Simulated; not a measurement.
# BClFH3Si: a spread of methods and bases, part 2 of 2

Gaussian basis; the settings change from run to run.

**7. CAM-B3LYP/aug-cc-pVTZ**

Options: charge +1, multiplicity 2.

The input, in.yaml:

```yaml
crystal:
  periodic: [false, false, false]
  atoms:
    - {symbol: B, position_ang: [0.415261, 0.982441, 0.584528]}
    - {symbol: Si, position_ang: [-0.436144, -0.541798, -0.386429]}
    - {symbol: F, position_ang: [-0.710721, -0.248526, -1.930489]}
    - {symbol: Cl, position_ang: [1.051278, -1.958397, -0.246741]}
    - {symbol: H, position_ang: [0.343394, 1.044734, 1.774975]}
    - {symbol: H, position_ang: [1.078732, 1.787226, 0.004711]}
    - {symbol: H, position_ang: [-1.680699, -1.133680, 0.153743]}
basis:
  gaussian: {orbitals: aug-cc-pVTZ}
total_charge: 1
magnetization: {spin_polarized: true, initial_magnetization: 1}
hamiltonian: {xc: {name: CAM-B3LYP}}
output: {forces: true}
```

On the command line:

```sh
$ dft run in.yaml --threads 2 --pin off --events-out ev --progress --plain --max-ram 4352MiB
```

Standard output:

```text
Functional definition: CAM-B3LYP
  name "CAM-B3LYP"
  cite "Yanai, Tew & Handy, Chem. Phys. Lett. 393, 51 (2004) doi:10.1016/j.cplett.2004.06.011"
  cite "Iikura, Tsuneda, Yanai & Hirao, J. Chem. Phys. 115, 3540 (2001) doi:10.1063/1.1383587"
  cite "Becke, Phys. Rev. A 38, 3098 (1988) doi:10.1103/PhysRevA.38.3098"
  cite "Lee, Yang & Parr, Phys. Rev. B 37, 785 (1988) doi:10.1103/PhysRevB.37.785"
  cite "Vosko, Wilk & Nusair, Can. J. Phys. 58, 1200 (1980) doi:10.1139/p80-159"
  parameter alpha = 0.19
  parameter beta = 0.46
  parameter omega = 0.33/bohr
  parameter ac = 0.81
  # Exact exchange under (alpha + beta erf(omega r))/r, Becke's under what is left of 1/r.
  exchange = (1 - alpha - beta)*b88_x + beta*b88_x_sr(omega) + alpha*exact_x + beta*exact_x_lr(omega)
  correlation = (1 - ac)*vwn5_c + ac*lyp_c
1341 factors; their error is unknown
440 factors; integrals over basis functions are off by at most 3.8e-5 eV
mean field evaluation 1: about -23829.0696 eV, gradient 4.6e1 eV
mean field evaluation 2: about -23811.1600 eV, gradient 8.7e1 eV
mean field evaluation 4: about -23834.9979 eV, gradient 3.3e0 eV
mean field evaluation 8: about -23835.0583 eV, gradient 1.6e-1 eV
mean field evaluation 16: about -23835.0880 eV, gradient 4.1e-3 eV
mean field -23835.08802708 eV, -875.9233289924 hartree, gradient 5.7e-5 eV, S^2 0.761313; 2 other end points of the search recorded, 0 dependent functions left out
the calculation of the forces begins
reference -23835.08815752 eV, -875.9233337858 hartree; 24, 23 occupied and 237, 238 virtual orbitals, 1341 factors
Total energy: -23835.08815752 eV, -875.9233337858 hartree
Atom 0 at     0.415261     0.982441     0.584528 Å, force     1.610059     2.040514     1.794392 eV/Å
Atom 1 at    -0.436144    -0.541798    -0.386429 Å, force    -0.548787    -2.396902    -2.584392 eV/Å
Atom 2 at    -0.710721    -0.248526    -1.930489 Å, force     0.265530     0.219920     1.004214 eV/Å
Atom 3 at     1.051278    -1.958397    -0.246741 Å, force    -0.346292     0.854260     0.230549 eV/Å
Atom 4 at     0.343394     1.044734     1.774975 Å, force    -0.486857    -0.570218    -0.247447 eV/Å
Atom 5 at     1.078732     1.787226     0.004711 Å, force    -0.368564    -0.442463    -0.654738 eV/Å
Atom 6 at    -1.680699    -1.133680     0.153743 Å, force    -0.125090     0.294890     0.457422 eV/Å
Dipole moment:    -0.095375     0.534473     0.739341 e Å
```

It took 19 s on 2 threads of Arm Neoverse V2, shared host; peak memory 1.1 GiB.

Largest force 3.567 eV/Å, ⟨S²⟩ 0.761.

**8. BLYP/aug-cc-pVDZ**

Options: coordinates scaled by 1.12.

The input, in.yaml:

```yaml
crystal:
  periodic: [false, false, false]
  atoms:
    - {symbol: B, position_ang: [0.465092, 1.100334, 0.654671]}
    - {symbol: Si, position_ang: [-0.488482, -0.606813, -0.432800]}
    - {symbol: F, position_ang: [-0.796008, -0.278349, -2.162147]}
    - {symbol: Cl, position_ang: [1.177432, -2.193405, -0.276350]}
    - {symbol: H, position_ang: [0.384601, 1.170102, 1.987972]}
    - {symbol: H, position_ang: [1.208180, 2.001693, 0.005276]}
    - {symbol: H, position_ang: [-1.882383, -1.269722, 0.172193]}
basis:
  gaussian: {orbitals: aug-cc-pVDZ}
hamiltonian: {xc: {name: BLYP}}
output: {forces: true}
```

Launched as before.

Standard output:

```text
Functional definition: BLYP
  name "BLYP"
  cite "Becke, Phys. Rev. A 38, 3098 (1988) doi:10.1103/PhysRevA.38.3098"
  cite "Lee, Yang & Parr, Phys. Rev. B 37, 785 (1988) doi:10.1103/PhysRevB.37.785"
  parameter beta = 0.0042
  parameter a = 0.04918
  parameter b = 0.132
  parameter c = 0.2533
  parameter d = 0.349
  exchange = b88_x(beta = beta)
  correlation = lyp_c(a = a, b = b, c = c, d = d)
1231 factors; their error is unknown
mean field evaluation 1: about -23839.1791 eV, gradient 3.9e1 eV
mean field evaluation 2: about -23822.3750 eV, gradient 1.1e2 eV
mean field evaluation 4: about -23842.4387 eV, gradient 5.6e0 eV
mean field evaluation 8: about -23842.5349 eV, gradient 2.0e-1 eV
mean field evaluation 16: about -23842.4727 eV, gradient 2.1e-4 eV
mean field -23842.47270386 eV, -876.1947108585 hartree, gradient 1.3e-5 eV, S^2 0.000000; 0 other end points of the search recorded, 0 dependent functions left out
the calculation of the forces begins
reference -23842.47312334 eV, -876.1947262740 hartree; 24, 24 occupied and 103, 103 virtual orbitals, 1231 factors
Total energy: -23842.47312334 eV, -876.1947262740 hartree
Atom 0 at     0.465092     1.100334     0.654671 Å, force     0.549120     0.406634     0.277089 eV/Å
Atom 1 at    -0.488482    -0.606813    -0.432800 Å, force    -0.011763    -0.093131    -0.469492 eV/Å
Atom 2 at    -0.796008    -0.278349    -2.162147 Å, force     0.437891    -0.465840     2.373791 eV/Å
Atom 3 at     1.177432    -2.193405    -0.276350 Å, force    -1.325770     1.215450    -0.160691 eV/Å
Atom 4 at     0.384601     1.170102     1.987972 Å, force     0.028742    -0.209880    -2.239886 eV/Å
Atom 5 at     1.208180     2.001693     0.005276 Å, force    -1.308648    -1.559774     1.006214 eV/Å
Atom 6 at    -1.882383    -1.269722     0.172193 Å, force     1.630428     0.706541    -0.787025 eV/Å
Dipole moment:    -0.178907     0.353225     0.429261 e Å
```

It took 2.2 s on 2 threads of Arm Neoverse V2, shared host; peak memory 0.37 GiB.

Largest force 2.458 eV/Å, dipole 2.81 D.

**9. B97/6-31G**

Options: multiplicity 3, density fitting with def2-universal-jkfit, a grid of angular degree 23.

The input, in.yaml:

```yaml
crystal:
  periodic: [false, false, false]
  atoms:
    - {symbol: B, position_ang: [0.415261, 0.982441, 0.584528]}
    - {symbol: Si, position_ang: [-0.436144, -0.541798, -0.386429]}
    - {symbol: F, position_ang: [-0.710721, -0.248526, -1.930489]}
    - {symbol: Cl, position_ang: [1.051278, -1.958397, -0.246741]}
    - {symbol: H, position_ang: [0.343394, 1.044734, 1.774975]}
    - {symbol: H, position_ang: [1.078732, 1.787226, 0.004711]}
    - {symbol: H, position_ang: [-1.680699, -1.133680, 0.153743]}
basis:
  gaussian: {orbitals: 6-31G, fitting: {mean_field: def2-universal-jkfit}, final_grid: {core_spheres: 8, valence_spheres: 7, degree: 23}}
magnetization: {spin_polarized: true, initial_magnetization: 2}
hamiltonian: {xc: {name: B97}}
output: {forces: true}
```

Launched as before.

Standard output:

```text
Functional definition: B97
  name "B97"
  cite "Becke, J. Chem. Phys. 107, 8554 (1997) doi:10.1063/1.475007"
  parameter cx = 0.1943
  parameter cx0 = 0.8094
  parameter cx1 = 0.5073
  parameter cx2 = 0.7481
  parameter css0 = 0.1737
  parameter css1 = 2.3487
  parameter css2 = -2.4868
  parameter cos0 = 0.9454
  parameter cos1 = 0.7471
  parameter cos2 = -4.5961
  exchange = spin_sum(e_x_unif_s*poly(b97_u_x, cx0, cx1, cx2)) + cx*exact_x
  correlation = spin_sum(e_c_pw_same_spin*poly(b97_u_same, css0, css1, css2))
      + integral(e_c_pw_opposite_spin*poly(b97_u_opposite, cos0, cos1, cos2))
462 factors; integrals over basis functions are off by at most 7.2e-2 eV
mean field evaluation 1: about -23829.5369 eV, gradient 2.5e1 eV
mean field evaluation 2: about -23824.3344 eV, gradient 4.3e1 eV
mean field evaluation 4: about -23832.8826 eV, gradient 2.3e0 eV
mean field evaluation 8: about -23832.9213 eV, gradient 1.3e-1 eV
mean field evaluation 16: about -23832.9215 eV, gradient 2.7e-4 eV
mean field -23832.92150350 eV, -875.8437107193 hartree, gradient 3.6e-5 eV, S^2 2.004067; 2 other end points of the search recorded, 0 dependent functions left out
the calculation of the forces begins
reference -23832.92152762 eV, -875.8437116055 hartree; 25, 23 occupied and 25, 27 virtual orbitals, 462 factors
Total energy: -23832.92152762 eV, -875.8437116055 hartree
Atom 0 at     0.415261     0.982441     0.584528 Å, force     0.694692     1.863870     1.281450 eV/Å
Atom 1 at    -0.436144    -0.541798    -0.386429 Å, force    -0.723081     0.624514     2.923656 eV/Å
Atom 2 at    -0.710721    -0.248526    -1.930489 Å, force    -0.532099     0.725174    -3.544848 eV/Å
Atom 3 at     1.051278    -1.958397    -0.246741 Å, force     1.724635    -2.027967    -0.060291 eV/Å
Atom 4 at     0.343394     1.044734     1.774975 Å, force    -0.713517    -0.844216     0.137600 eV/Å
Atom 5 at     1.078732     1.787226     0.004711 Å, force    -0.173014    -0.380171    -1.095411 eV/Å
Atom 6 at    -1.680699    -1.133680     0.153743 Å, force    -0.277616     0.038795     0.357843 eV/Å
Dipole moment:    -0.306131    -0.218420     0.158128 e Å
```

Wall time 0.95 s (2 threads of Arm Neoverse V2, shared host); peak memory 0.37 GiB.

Largest force 3.657 eV/Å, dipole 1.96 D, ⟨S²⟩ 2.004.

**10. r2SCAN50/cc-pVTZ-DK**

This run has atoms shaken by 0.03 Å, high accuracy.

The input, in.yaml:

```yaml
crystal:
  periodic: [false, false, false]
  atoms:
    - {symbol: B, position_ang: [0.451183, 1.009686, 0.596366]}
    - {symbol: Si, position_ang: [-0.398608, -0.563196, -0.401741]}
    - {symbol: F, position_ang: [-0.687922, -0.246901, -1.929634]}
    - {symbol: Cl, position_ang: [1.094054, -1.925691, -0.271291]}
    - {symbol: H, position_ang: [0.331282, 0.977089, 1.804997]}
    - {symbol: H, position_ang: [1.068705, 1.795471, 0.009330]}
    - {symbol: H, position_ang: [-1.692007, -1.137072, 0.149136]}
basis:
  gaussian: {orbitals: cc-pVTZ-DK}
hamiltonian: {xc: {name: r2SCAN50}}
accuracy: high
```

Launched as before.

Standard output:

```text
Functional definition: r2SCAN50
  name "r2SCAN50"
  cite "Bursch, Neugebauer, Ehlert & Grimme, J. Chem. Phys. 156, 134105 (2022) doi:10.1063/5.0086040"
  cite "Furness, Kaplan, Ning, Perdew & Sun, J. Phys. Chem. Lett. 11, 8208 (2020) doi:10.1021/acs.jpclett.0c02405"
  cite "Furness, Kaplan, Ning, Perdew & Sun, J. Phys. Chem. Lett. 11, 9248 (2020) doi:10.1021/acs.jpclett.0c03077"
  parent r2scan
  parameter a = 0.5
  parameter k0 = 0.174
  parameter k1 = 0.065
  parameter a1 = 4.9479
  exchange = (1 - a)*r2scan_x(k0 = k0, k1 = k1, a1 = a1) + a*exact_x
  correlation = r2scan_c
2897 factors; integrals over basis functions are off by at most 4.0e-9 eV
mean field evaluation 1: about -23898.1159 eV, gradient 2.9e1 eV
mean field evaluation 2: about -23898.2620 eV, gradient 3.1e1 eV
mean field evaluation 4: about -23899.4784 eV, gradient 6.4e-1 eV
mean field evaluation 8: about -23899.6349 eV, gradient 1.3e-1 eV
mean field evaluation 16: about -23899.6350 eV, gradient 7.5e-5 eV
mean field -23899.63496880 eV, -878.2953853490 hartree, gradient 1.6e-8 eV, S^2 0.000000; 0 other end points of the search recorded, 0 dependent functions left out
reference -23899.63496930 eV, -878.2953853674 hartree; 24, 24 occupied and 146, 146 virtual orbitals, 2897 factors
Total energy: -23899.63496930 eV, -878.2953853674 hartree
Relativity: scalar
```

Run time: 15 s. Hardware: 2 threads of Arm Neoverse V2, shared host; peak memory 0.81 GiB.

**11. All runs side by side**

```csv
level,charge,multiplicity,geometry,functions,energy (eV),time
HSE06/ANO-RCC-VTZP,0,1,relaxed,170,-23892.927,8 s
revPBE/cc-pVTZ-DK,0,1,shaken,170,-23896.207,1.6 s
SVWN5/ANO-RCC-VTZP,0,1,relaxed,170,-23806.323,2.2 s
RPBE/aug-cc-pVDZ,0,3,"relaxed, point charge",127,-23890.626,6.5 s
B3LYP5/ANO-RCC-VTZP,1,2,shaken,170,-23889.284,9 s
CAM-B3LYP/aug-cc-pVTZ,1,2,relaxed,261,-23835.088,19 s
BLYP/aug-cc-pVDZ,0,1,scaled,127,-23842.473,2.2 s
B97/6-31G,0,3,relaxed,50,-23832.922,0.95 s
r2SCAN50/cc-pVTZ-DK,0,1,shaken,170,-23899.635,15 s
```

**12. Outcome**

The summary covers parts 1 to 2.

| quantity | value |
| --- | --- |
| runs | 9 |
| quickest | B97/6-31G, 0.95 s |
| slowest | CAM-B3LYP/aug-cc-pVTZ, 19 s |
| spread of total energies, same state and geometry | 86.6 eV |

What this shows: CAM-B3LYP/aug-cc-pVTZ took 20 times as long as B97/6-31G. The jobs differ in tasks and options as well as level. The totals spread over 87 eV; they can't be compared across methods or bases. At the PBE0-D4/def2-TZVP geometry and in the same state, runs without warnings or point charges leave forces up to 0.27 eV/Å (HSE06/ANO-RCC-VTZP), against 2.5 eV/Å where the atoms were moved.
